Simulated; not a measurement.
# Fe3Co: relaxation and properties

The task, for Fe3Co: relax cell and atoms and compute bands, density of states and charges.

Computed with an electronic-structure code (DFT r2SCAN, scalar-relativistic, plane waves, PAW, unless a step's input says otherwise).

**1. The starting structure**

It takes space group P4/mmm (No. 123, tetragonal). The conventional cell has a = 4.024 Å, b = 4.024 Å, c = 2.828 Å, α = 90.00°, β = 90.00°, γ = 90.00°. Around Fe (site symmetry mmm) lie 10 Fe at 2.46 to 2.85 Å and 4 Co at 2.46 Å. Around Co (site symmetry 4/mmm) lie 12 Fe at 2.46 to 2.85 Å and 2 Co at 2.83 Å.

Coordinates:

```
Fe Co
1.0
     4.02358    0.00000    0.00000
     0.00000    4.02358    0.00000
     0.00000    0.00000    2.82771
Fe Co
3 1
Direct
  0.50000 0.50000 0.00000
  0.50000 0.00000 0.50000
  0.00000 0.50000 0.50000
  0.00000 0.00000 0.00000
```

Source of the structure: the Materials Project (structure only).

**2. Quick check of gap, pressure and forces**

input.yaml reads:

```yaml
crystal:
  lattice:
    - [4.023579445, 0.0, 0.0]
    - [0.0, 4.023579445, 0.0]
    - [0.0, 0.0, 2.82770517]
  atoms:
    - { symbol: Fe, position: [0.5, 0.5, 0.0], spin: 4.0 }
    - { symbol: Fe, position: [0.5, 0.0, 0.5], spin: 4.0 }
    - { symbol: Fe, position: [0.0, 0.5, 0.5], spin: 4.0 }
    - { symbol: Co, position: [0.0, 0.0, 0.0], spin: 3.0 }
basis:
  ecutwfc: 500
kpoints:
  mp_grid: { grid: [4, 4, 6] }
hamiltonian:
  xc: r2scan
scf:
  occupations: { method: gaussian, width: 0.1 }
  lower_state_search: "off"
output:
  forces: true
  stress: true
  eigenvalues: true
  populations: true
magnetization:
  spin_polarized: true
```

Started as:

```bash
> dft run input.yaml --threads 1 --pin off --max-ram 2560MiB --backend cpu --events-out ev --progress --plain --runs-dir out
```

The log of the run, shortened:

```text
[...]
this state was not tested for a lower state beside it, because the mixer in use, unlike msr1, does not test its closes by its own steps (another_mixer; see scf.mixing.algorithm and scf.lower_state_search)
SCF converged after 17 iterations
Magnetization: 9.9635 μB (37.4818 up, 27.5182 down)
Absolute magnetization: 11.1844 μB (∫|ρ↑−ρ↓|, with the PAW one-centre terms)
Spin contamination: 0.4457 ħ² per cell (⟨S²⟩ above its minimum at these occupations)
Per-site moments (μB) at R_I (Å): [(2.7546367123805404, 1.014303615357774), (2.9061648186099975, 1.014303615357774), (2.9061648186099993, 1.014303615357774), (1.9560401384531498, 1.014303615357774)]
Free energy (F): -18589.692521 eV
[...]
E sigma→0 (E₀):  -18589.685152 eV
Entropy (-TS):   -0.014739 eV (-3.685 meV/atom)
Fermi energy:    18.110377 eV
[...]
--- Forces (eV/Å), atoms counted from 1 ---
  atom   1  Fe     0.00000000    -0.00000000     0.00000000
  atom   2  Fe     0.00000000     0.00000000     0.00000000
  atom   3  Fe     0.00000000     0.00000000     0.00000000
  atom   4  Co    -0.00000000     0.00000000     0.00000000
[...]
--- Stress (GPa, compression-positive) ---
        1.868250       0.000000       0.000000
        0.000000       1.868250       0.000000
        0.000000       0.000000       1.834496
  P = ⅓ Tr σ = 1.8570 GPa (18.570 kbar)
--- Band table (eV; the first three rows and the last of 48) ---
[...]
--- Löwdin populations: 4 sites ---
  site symbol       q [e]    m [muB]
     0     Fe     15.7890     2.7843
     1     Fe     15.7203     2.9212
     2     Fe     15.7203     2.9212
     3     Co     16.7362     1.9150
  spilling = 0.015912 (of n_electrons = 65.000000)
```

It took 23 s on 1 thread of Intel Xeon Platinum 8259CL at 2.50GHz (Skylake/Cascade Lake), shared host; peak memory 0.55 GiB.

By site:

```
atom  moment in the atom's sphere (μB)  Löwdin electrons
 Fe1                              2.75             15.79
 Fe2                              2.91             15.72
 Fe3                              2.91             15.72
 Co4                              1.96             16.74
```

The Löwdin counts miss 1.03 of the 65 electrons, which the atomic orbitals do not span, so they are no charges.

Read-out: pressure 1.9 GPa, largest force 0.00 eV/Å, gap on this mesh none (metal). By this gap the next run takes a mesh of 10×10×14.

**3. The relaxation**

input.yaml reads:

```yaml
crystal:
  lattice:
    - [4.023579445, 0.0, 0.0]
    - [0.0, 4.023579445, 0.0]
    - [0.0, 0.0, 2.82770517]
  atoms:
    - { symbol: Fe, position: [0.5, 0.5, 0.0], spin: 3.03 }
    - { symbol: Fe, position: [0.5, 0.0, 0.5], spin: 3.2 }
    - { symbol: Fe, position: [0.0, 0.5, 0.5], spin: 3.2 }
    - { symbol: Co, position: [0.0, 0.0, 0.0], spin: 2.15 }
basis:
  ecutwfc: 500
kpoints:
  mp_grid: { grid: [10, 10, 14] }
hamiltonian:
  xc: r2scan
scf:
  occupations: { method: gaussian, width: 0.1 }
output:
  forces: true
  stress: true
  eigenvalues: true
  populations: true
  write_density: true
  write_potential: true
  elf: true
  volumetric_format: npy
magnetization:
  spin_polarized: true
relax:
  adjacent_minimum: "off"
  f_tol: 0.005
  max_steps: 80
  cell: { stress_tol: 0.05 }
```

Started as:

```bash
> dft run input.yaml --threads 1 --pin off --max-ram 2560MiB --backend cpu --events-out ev --progress --plain --runs-dir out
```

The log of the run:

```text
Warning: RAYON_NUM_THREADS=1 ignored (pool sized by the plan → 1); use --threads N
Engine: dft, x86_64-unknown-linux-gnu
Pseudopotentials: kind: paw
Pseudopotential: Fe, paw, valence charge 16, recommended cutoff 500 eV (meta_gga), Fe.paw
Pseudopotential: Co, paw, valence charge 17, recommended cutoff 500 eV (meta_gga), Co.paw
Functional definition: r2SCAN
  parameter k0 = 0.174
  parameter k1 = 0.065
  parameter a1 = 4.9479
  exchange = r2scan_x(k0 = k0, k1 = k1, a1 = a1)
  correlation = r2scan_c
Crystal: 4 atoms, lattice volume = 45.778 Å³
Basis set: ecut = 500 eV, 1163 PW (Γ), exchange–correlation on 120×120×96 points (64 copies of the dense FFT grid, shifted against one another)
Bands: 46, of which v1, the nominal top of the filled ones, is band 33 counted from 1 (32 counted from 0)
Symmetry: 16 space group operations
Space group: P4/mmm (ITA 123), of the structure as read, at distance tolerance 3.6e-5 Å
Magnetic group: BNS 123.339 (UNI 999), of the structure as read, at distance tolerance 3.6e-5 Å
k-points: 168 of 1400
Non-local potential: Fe, projectors of the file, l = 0: 3, l = 1: 2, l = 2: 3, l = 3: 1
Non-local potential: Co, projectors of the file, l = 0: 3, l = 1: 2, l = 2: 3, l = 3: 1
PAW form: soft (Blöchl's): semilocal exchange-correlation on the pseudo side does not see the compensation charge
PAW frozen core: Fe, regenerated for the run's functional (the file was generated under x = pbe(κ = 0.804, μ = 0.2195149727645171), c = pbe(β = 0.06672455060314922))
PAW frozen core: Co, regenerated for the run's functional (the file was generated under x = pbe(κ = 0.804, μ = 0.2195149727645171), c = pbe(β = 0.06672455060314922))
PAW one-centre angular grid: Fe, 590 points (default); XC on 160 Gauss nodes
PAW one-centre angular grid: Co, 590 points (default); XC on 160 Gauss nodes
Initial density: superposition of atomic densities (chi_scale 0.1, normalization cell)
Starting moments: Σ|m| = 11.58 μB on 4 of 4 sites
Initial wavefunctions: pseudopotential atomic-orbital guess
Functional: x = r2scan, c = r2scan; τ floored in thin density (d = 2e-4 eV/Å³)
SCF iter   1: F=—  HF=-18588.023379 eV  |F-HF|=—  |Δ(HF+E_count)|=         —  Δρ=8.31e-2 (↑3.20e-2 ↓8.31e-2)  dr2=3.54e0  dr2_τ=2.62e-2  dr2_m=4.25e-1  M=10.487 μB ∫|m|=10.864 μB  β_m=1.00  ethr=3.10e-3  ⟨swp⟩=5.6  Hψ=51893  notcnv=0  defer=41
Mixer restart at iter 1: flushing history
preconditioner: auto → Kerker (q_TF=auto, 2.892 Å⁻¹)  [metal: Δε(μ)=0.015 eV  Ē_g=9.439 eV  σ=0.100 eV  W_gap=0.09  n_scr=18 (ndim 8)  ℏωp=31.5 eV  f_vac=0.000  D(μ)=2.76/eV (n_scr^D=30)]
spin=Collinear: Kerker preconditioning applied to the charge; magnetization (m = ρ↑ − ρ↓) channel mixes plain (no charge-response kernel on spin).
SCF iter   2: F=—  HF=-18587.770252 eV  |F-HF|=—  |Δ(HF+E_count)|=   2.53e-1  Δρ=2.98e-2 (↑1.04e-2 ↓2.98e-2)  dr2=4.61e-1  dr2_τ=1.94e-2  dr2_m=6.04e-2  M=10.217 μB ∫|m|=11.104 μB  β_m=1.00  ethr=3.10e-3  ⟨swp⟩=2.5  Hψ=27167  notcnv=0  defer=1261  κ⁻¹=1.0e0(r=1)
SCF iter   3: F=—  HF=-18588.580641 eV  |F-HF|=—  |Δ(HF+E_count)|=   8.10e-1  Δρ=1.05e-2 (↑8.60e-3 ↓1.05e-2)  dr2=5.46e-2  dr2_τ=1.94e-3  dr2_m=1.81e-3  M=10.042 μB ∫|m|=11.198 μB  β_m=1.00  ethr=7.09e-4  ⟨swp⟩=2.1  Hψ=23374  notcnv=0  defer=1263  κ⁻¹=3.9e-2(r=2)
SCF iter   4: F=—  HF=-18589.117620 eV  |F-HF|=—  |Δ(HF+E_count)|=         —  Δρ=9.80e-3 (↑6.37e-3 ↓9.80e-3)  dr2=3.80e-2  dr2_τ=9.85e-4  dr2_m=3.22e-3  M=9.953 μB ∫|m|=11.126 μB  β_m=1.00  ethr=8.40e-5  ⟨swp⟩=2.6  Hψ=27743  notcnv=0  defer=1256
Mixer restart at iter 4: flushing history
SCF iter   5: F=—  HF=-18589.379670 eV  |F-HF|=—  |Δ(HF+E_count)|=   2.62e-1  Δρ=7.94e-3 (↑5.81e-3 ↓7.94e-3)  dr2=3.33e-2  dr2_τ=7.80e-4  dr2_m=9.10e-4  M=9.912 μB ∫|m|=11.105 μB  β_m=1.00  ethr=5.84e-5  ⟨swp⟩=2.0  Hψ=26164  notcnv=0  defer=1246  κ⁻¹=1.0e0(r=1)
SCF iter   6: F=—  HF=-18589.580418 eV  |F-HF|=—  |Δ(HF+E_count)|=   2.01e-1  Δρ=6.44e-3 (↑4.94e-3 ↓6.44e-3)  dr2=2.87e-2  dr2_τ=5.29e-4  dr2_m=4.09e-4  M=9.865 μB ∫|m|=11.084 μB  β_m=1.00  ethr=5.12e-5  ⟨swp⟩=2.0  Hψ=24240  notcnv=0  defer=1250  κ⁻¹=5.5e-2(r=2)
SCF iter   7: F=—  HF=-18589.731210 eV  |F-HF|=—  |Δ(HF+E_count)|=   1.51e-1  Δρ=2.32e-3 (↑2.04e-3 ↓2.32e-3)  dr2=5.35e-3  dr2_τ=9.32e-5  dr2_m=5.12e-5  M=9.801 μB ∫|m|=11.052 μB  β_m=1.00  ethr=4.42e-5  ⟨swp⟩=2.1  Hψ=29927  notcnv=0  defer=1253  κ⁻¹=1.3e-2(r=3)
SCF iter   8: F=—  HF=-18589.731679 eV  |F-HF|=—  |Δ(HF+E_count)|=   4.68e-4  Δρ=1.29e-3 (↑1.09e-3 ↓1.29e-3)  dr2=9.92e-4  dr2_τ=2.15e-5  dr2_m=4.51e-5  M=9.800 μB ∫|m|=11.045 μB  β_m=1.00  ethr=8.22e-6  ⟨swp⟩=2.2  Hψ=21989  notcnv=0  defer=1247  κ⁻¹=8.5e-3(r=4)
SCF iter   9: F=—  HF=-18589.738864 eV  |F-HF|=—  |Δ(HF+E_count)|=   7.19e-3  Δρ=7.12e-4 (↑5.25e-4 ↓7.12e-4)  dr2=3.76e-4  dr2_τ=4.05e-6  dr2_m=8.79e-6  M=9.788 μB ∫|m|=11.035 μB  β_m=1.00  ethr=1.53e-6  ⟨swp⟩=2.0  Hψ=25594  notcnv=0  defer=1247  κ⁻¹=3.5e-3(r=5)
SCF iter  10: F=—  HF=-18589.739663 eV  |F-HF|=—  |Δ(HF+E_count)|=   7.99e-4  Δρ=3.84e-4 (↑2.53e-4 ↓3.84e-4)  dr2=2.08e-4  dr2_τ=6.42e-7  dr2_m=5.52e-6  M=9.784 μB ∫|m|=11.033 μB  β_m=1.00  ethr=5.78e-7  ⟨swp⟩=2.0  Hψ=26378  notcnv=0  defer=1247  κ⁻¹=1.0e-3(r=6)
SCF iter  11: F=—  HF=-18589.739632 eV  |F-HF|=—  |Δ(HF+E_count)|=   3.09e-5  Δρ=2.38e-4 (↑2.21e-4 ↓2.38e-4)  dr2=6.24e-5  dr2_τ=7.61e-7  dr2_m=9.25e-7  M=9.784 μB ∫|m|=11.033 μB  β_m=1.00  ethr=3.20e-7  ⟨swp⟩=2.1  Hψ=18618  notcnv=0  defer=1247  κ⁻¹=9.0e-4(r=7)
SCF iter  12: F=—  HF=-18589.739692 eV  |F-HF|=—  |Δ(HF+E_count)|=   6.06e-5  Δρ=1.81e-4 (↑1.10e-4 ↓1.81e-4)  dr2=1.56e-5  dr2_τ=5.55e-7  dr2_m=1.18e-6  M=9.782 μB ∫|m|=11.032 μB  β_m=1.00  ethr=9.60e-8  ⟨swp⟩=2.0  Hψ=26479  notcnv=0  defer=1247  κ⁻¹=1.3e-4(r=8)
SCF iter  13: F=—  HF=-18589.739717 eV  |F-HF|=—  |Δ(HF+E_count)|=   2.52e-5  Δρ=1.48e-4 (↑7.12e-5 ↓1.48e-4)  dr2=1.29e-5  dr2_τ=1.34e-7  dr2_m=7.44e-7  M=9.782 μB ∫|m|=11.032 μB  β_m=1.00  ethr=2.40e-8  ⟨swp⟩=2.0  Hψ=26446  notcnv=0  defer=1244  κ⁻¹=3.6e-5(r=8)
SCF iter  14: F=—  HF=-18589.739722 eV  |F-HF|=—  |Δ(HF+E_count)|=   4.35e-6  Δρ=7.14e-5 (↑4.16e-5 ↓7.14e-5)  dr2=4.00e-6  dr2_τ=3.56e-8  dr2_m=1.54e-7  M=9.782 μB ∫|m|=11.031 μB  β_m=1.00  ethr=1.98e-8  ⟨swp⟩=1.8  Hψ=20340  notcnv=0  defer=1244  κ⁻¹=1.2e-5(r=8)
SCF iter  15: F=—  HF=-18589.739723 eV  |F-HF|=—  |Δ(HF+E_count)|=   7.85e-7  Δρ=1.69e-5 (↑1.57e-5 ↓1.69e-5)  dr2=1.52e-7  dr2_τ=3.77e-9  dr2_m=5.03e-9  M=9.783 μB ∫|m|=11.032 μB  β_m=1.00  ethr=6.15e-9  ⟨swp⟩=2.0  Hψ=21493  notcnv=0  defer=1244  κ⁻¹=2.4e-5(r=8)
SCF iter  16: F=—  HF=-18589.739723 eV  |F-HF|=—  |Δ(HF+E_count)|=   1.10e-8  Δρ=1.21e-5 (↑1.14e-5 ↓1.21e-5)  dr2=6.82e-8  dr2_τ=2.88e-9  dr2_m=6.71e-10  M=9.782 μB ∫|m|=11.032 μB  β_m=1.00  ethr=2.34e-10  ⟨swp⟩=2.0  Hψ=26533  notcnv=0  defer=1244  κ⁻¹=2.3e-5(r=8)
SCF iter  17: F=—  HF=-18589.739723 eV  |F-HF|=—  |Δ(HF+E_count)|=   2.43e-7  Δρ=6.60e-6 (↑6.24e-6 ↓6.60e-6)  dr2=2.06e-8  dr2_τ=7.02e-10  dr2_m=1.56e-9  M=9.782 μB ∫|m|=11.032 μB  β_m=1.00  ethr=1.05e-10  ⟨swp⟩=2.1  Hψ=26492  notcnv=0  defer=1244  κ⁻¹=2.0e-5(r=8)
SCF iter  18: F=-18589.739723 eV  HF=-18589.739723 eV  |F-HF|=2.33e-8  |Δ(HF+E_count)|=   1.62e-7  Δρ=2.68e-6 (↑2.19e-6 ↓2.68e-6)  dr2=3.57e-9  dr2_τ=7.76e-11  dr2_m=3.06e-10  M=9.783 μB ∫|m|=11.032 μB  ethr=3.17e-11  ⟨swp⟩=11.3  Hψ=110685  notcnv=0
SCF 1 converged in 18 iterations: F = -18589.739723 eV  dr2 = 3.57e-9
relax step   1: F+E_penalty+E_count = -18589.73972304 eV  Δ(F+E_penalty+E_count) = +0.000e0 eV  max|allowed force component| = 5.660e-29 eV/Å  Δτ_max = 0.0000 Å  P = +0.372 GPa  Ω = 45.778 Å³  (18 SCF iters, dr2 threshold 1.00e-7 eV, accepted)
[... 15 lines left out ...]
relax step   2: F+E_penalty+E_count = -18589.73987736 eV  Δ(F+E_penalty+E_count) = -1.543e-4 eV  max|allowed force component| = 4.654e-29 eV/Å  Δτ_max = 0.0000 Å  P = +0.147 GPa  Ω = 45.831 Å³  energy of the carried Pulay correction = -6.657e-5 eV  (8 SCF iters, dr2 threshold 4.00e-7 eV, accepted)
[... 12 lines left out ...]
relax step   3: F+E_penalty+E_count = -18589.73987038 eV  Δ(F+E_penalty+E_count) = +6.984e-6 eV  max|allowed force component| = 7.573e-29 eV/Å  Δτ_max = 0.0000 Å  P = +0.002 GPa  Ω = 45.866 Å³  energy of the carried Pulay correction = -1.099e-4 eV  (8 SCF iters, dr2 threshold 1.77e-7 eV, accepted)
[... 17 lines left out ...]
relax step   4: F+E_penalty+E_count = -18589.73999394 eV  Δ(F+E_penalty+E_count) = -1.236e-4 eV  max|allowed force component| = 5.956e-29 eV/Å  Δτ_max = 0.0000 Å  P = +0.004 GPa  Ω = 45.866 Å³  stress off target by 8.43e-3 GPa  SCF on the basis re-selected at this cell (its energy is not comparable with the rows above)  (13 SCF iters)
basis re-selected at this cell: Δ(F+E_penalty+E_count) = -1.236e-4 eV, ΔP = +0.002 GPa vs the last step (what re-selecting the basis moved, of the pressure what is left beyond the Pulay correction that the steps carried, after the strain that the cell walked since its last selection, with what the two solves' SCF thresholds leave and, on support functions, any second-order correction that the steps lacked; it is no measure of the basis error at this ecutwfc). This SCF's stress stands 8.43e-3 GPa from its target on what of the cell is left free (relax.cell.stress_tol is 5.00e-2 GPa) and its largest allowed force component is 5.96e-29 eV/Å (relax.f_tol is 5.00e-3 eV/Å): within both
SCF converged after 13 iterations
Stability not checked: this state was not tested for a lower state beside it, because the mixer in use, unlike msr1, does not test its closes by its own steps (another_mixer; see scf.mixing.algorithm and scf.lower_state_search)
Magnetization: 9.7904 μB (37.3952 up, 27.6048 down)
Absolute magnetization: 11.0463 μB (∫|ρ↑−ρ↓|, with the PAW one-centre terms)
Spin contamination: 0.4334 ħ² per cell (⟨S²⟩ above its minimum at these occupations)
Per-site moments (μB) at R_I (Å): [(2.6947750021283534, 1.0149460849225451), (2.8749482209220023, 1.0149460849225451), (2.874948220922001, 1.0149460849225451), (1.9220311381022621, 1.0149460849225451)]
Free energy (F): -18589.739994 eV
Harris-Foulkes:  -18589.739994 eV  (|F-HF|=2.18e-11)
Internal energy: -18589.733472 eV  (E = F + TS)
E sigma→0 (E₀):  -18589.736733 eV
Entropy (-TS):   -0.006522 eV (-1.631 meV/atom)
Fermi energy:    18.195382 eV
--- Per-component energies (eV) ---
  E_band       = -997.910289
  E_kinetic    = 1500.078453
  E_local      = -9154.435021  (includes V_loc(G=0)·N_el)
  E_nonlocal   = 1125.303294
  E_hartree    = 3842.980019
  E_xc         = -496.671071
  E_vxc        = -733.306800  (∫ρ·V_xc dr)
  E_paw        = -5661.502445  (= ΣΔE_a)
  E_vpaw       = -1472.509723  (= ΣTr[D̂ρ^β])
  E_aug_tail   = 0.000824  (compensation charges beyond the density's cutoff)
  E_vtau       = 50.998735  (kinetic-family band-sum trace: ∫τ·v_τ [+ j·A + Jᵃ·Aᵃ] dr)
  E_ewald      = -9744.323894
  E_core_change = -1.163631  (= ΣΔE_core)
  E_smearing   = -0.006522  (= −TS)
  E_closure    = 0.000000  (closes the sum)
  Σ components = -18589.739994   (vs F -18589.739994, Δ=0.00e0)
--- Forces (eV/Å), atoms counted from 1 ---
  atom   1  Fe     0.00000000     0.00000000     0.00000000
  atom   2  Fe     0.00000000     0.00000000     0.00000000
  atom   3  Fe     0.00000000     0.00000000     0.00000000
  atom   4  Co    -0.00000000     0.00000000     0.00000000
  max |Σ_I F_I| component: 1.37e-28 eV/Å
--- Stress (GPa, compression-positive) ---
        0.002291       0.000000       0.000000
        0.000000       0.002291       0.000000
        0.000000       0.000000       0.008435
  P = ⅓ Tr σ = 0.0043 GPa (0.043 kbar)
--- Band table (eV; the first three rows and the last of 336) ---
  k-point 0 ↑: bands = ["-82.0567", "-74.2298", "-74.2161", "-73.7219", "-43.8569", "-43.8569", "-43.8410", "-39.0142", "-39.0142", "-38.8929", "-38.8659", "-38.8659", "-38.8650", "-38.3651", "-38.3617", "-38.3617", "9.2684", "12.4701", "12.5678", "12.6152", "12.6250", "13.9660", "13.9660", "14.9465", "14.9821", "14.9821", "15.8421", "15.8873", "16.1682", "16.2023", "16.3239", "16.4217", "17.1730", "17.1730", "17.2951", "17.6669", "17.6669", "18.4791", "18.4791", "24.8906", "25.0138", "28.0076", "28.0076", "28.1135", "33.6563", "33.7231"]
[... 3 lines left out ...]
--- Relaxed structure (3 steps of the walk, 3 accepted, 1 SCFs on fresh bases) ---
  F+E_penalty+E_count = -18589.73999394 eV   max|allowed force component| = 5.956e-29 eV/Å   (the final SCF, on the basis selected at the relaxed cell)
  cell:  # Å, volume = 45.8662 Å³
    - [4.021819131357722, 0.0, 0.0]
    - [0.0, 4.021819131357722, 0.0]
    - [0.0, 0.0, 2.835617536251884]
  atoms:
    - { symbol: Fe, position: [0.5, 0.5, 0.0] }
    - { symbol: Fe, position: [0.5, 1.2416434319950955e-38, 0.5] }
    - { symbol: Fe, position: [-1.6908262029815564e-37, 0.5, 0.5] }
    - { symbol: Co, position: [2.5161538960135906e-37, 6.573406404679917e-39, 0.0] }
--- Löwdin populations: 4 sites ---
  site symbol       q [e]    m [muB]
     0     Fe     15.7910     2.7172
     1     Fe     15.7169     2.8846
     2     Fe     15.7169     2.8846
     3     Co     16.7307     1.8737
  spilling = 0.016069 (of n_electrons = 65.000000)
```

Wall time 7.6 min (1 thread of Intel Xeon Platinum 8259CL at 2.50GHz (Skylake/Cascade Lake), shared host); peak memory 1.1 GiB.

The steps of the relaxation:

```
step  E - E(step 1) (eV/cell)  largest force component (eV/Å)  pressure (GPa)  volume (Å³)
   1                   0.0000                          0.0000            0.37        45.78
   2                  -0.0002                          0.0000            0.15        45.83
   3                  -0.0001                          0.0000            0.00        45.87
   4                  -0.0003                          0.0000            0.00        45.87
```

Step 1 is the start. Step 4 repeats the geometry before it on a plane-wave basis chosen anew for that cell, so its energy need not be comparable with the rows above.

|  | before | after | change |
| --- | --- | --- | --- |
| a (Å) | 4.024 | 4.022 | 0.0 % |
| b (Å) | 4.024 | 4.022 | 0.0 % |
| c (Å) | 2.828 | 2.836 | +0.3 % |
| volume (Å³/atom) | 11.44 | 11.47 | +0.2 % |
| shortest distance (Å) | 2.459 | 2.460 | +0.1 % |
| space group (0.01 Å) | P4/mmm | P4/mmm | same |

The run keeps the 16 symmetry operations of the start, so it could not have lowered the symmetry.

Site by site:

```
atom  moment in the atom's sphere (μB)  Löwdin electrons
 Fe1                              2.69             15.79
 Fe2                              2.87             15.72
 Fe3                              2.87             15.72
 Co4                              1.92             16.73
```

The Löwdin counts miss 1.04 of the 65 electrons, which the atomic orbitals do not span, so they are no charges.

Density in a lattice plane of the grid's cell (edges 4.02 and 2.84 Å, at 0.000 of the third edge), which holds Fe and Co.

Ten even steps from ' ' (0.25 e/Å³) to '@' (57.09 e/Å³):
```
**++::..                                  ..::++
::....                                      ....
                                                
                                                
                    ....::....                  
                  ..::--==--::..                
                  ..::==++==::..                
                  ..::--==--::..                
                    ....::....                  
                                                
                                                
::....                                      ....
**++::..                                  ..::++
@@##--..                                  ..--##
```
Columns run along the first of these edges and rows up along the second, over one cell in 24 and 14 even steps from the bottom left corner. Atoms in the plane (fractional): Fe at (0.50, 0.50), Co at (0.00, 0.00).

ELF in the same plane.

Values, 8 rows by 12 columns:
```
0.85 0.63 0.27 0.22 0.30 0.19 0.15 0.19 0.30 0.22 0.27 0.63
0.24 0.21 0.20 0.24 0.17 0.24 0.29 0.24 0.17 0.24 0.20 0.21
0.16 0.21 0.29 0.20 0.28 0.57 0.70 0.57 0.28 0.20 0.29 0.21
0.34 0.37 0.34 0.18 0.36 0.73 0.87 0.73 0.36 0.18 0.34 0.37
0.16 0.21 0.29 0.20 0.28 0.57 0.70 0.57 0.28 0.20 0.29 0.21
0.24 0.21 0.20 0.24 0.17 0.24 0.29 0.24 0.17 0.24 0.20 0.21
0.85 0.63 0.27 0.22 0.30 0.19 0.15 0.19 0.30 0.22 0.27 0.63
0.99 0.87 0.35 0.19 0.38 0.36 0.32 0.36 0.38 0.19 0.35 0.87
```
Columns run along the first of these edges and rows up along the second, over one cell in 12 and 8 even steps from the bottom left corner. Atoms in the plane (fractional): Fe at (0.50, 0.50), Co at (0.00, 0.00).

Both are smooth fields of the valence electrons: close to the nuclei they are not physical.

Spin density (up less down) in a lattice plane of the grid's cell (edges 4.02 and 2.84 Å, at 0.000 of the third edge), which holds Fe and Co.

Ten even steps from ' ' (-0.04 e/Å³) to '@' (8.96 e/Å³):
```
**==::                                      ::==
::..                                          ..
                                                
                      ......                    
                    ..::--::..                  
                  ..--++++++--..                
                  ..--**##**--..                
                  ..--++++++--..                
                    ..::--::..                  
                      ......                    
                                                
::..                                          ..
**==::                                      ::==
@@##--..                                  ..--##
```
Columns run along the first of these edges and rows up along the second, over one cell in 24 and 14 even steps from the bottom left corner. Atoms in the plane (fractional): Fe at (0.50, 0.50), Co at (0.00, 0.00).

(Continued in part 2 of 2.)
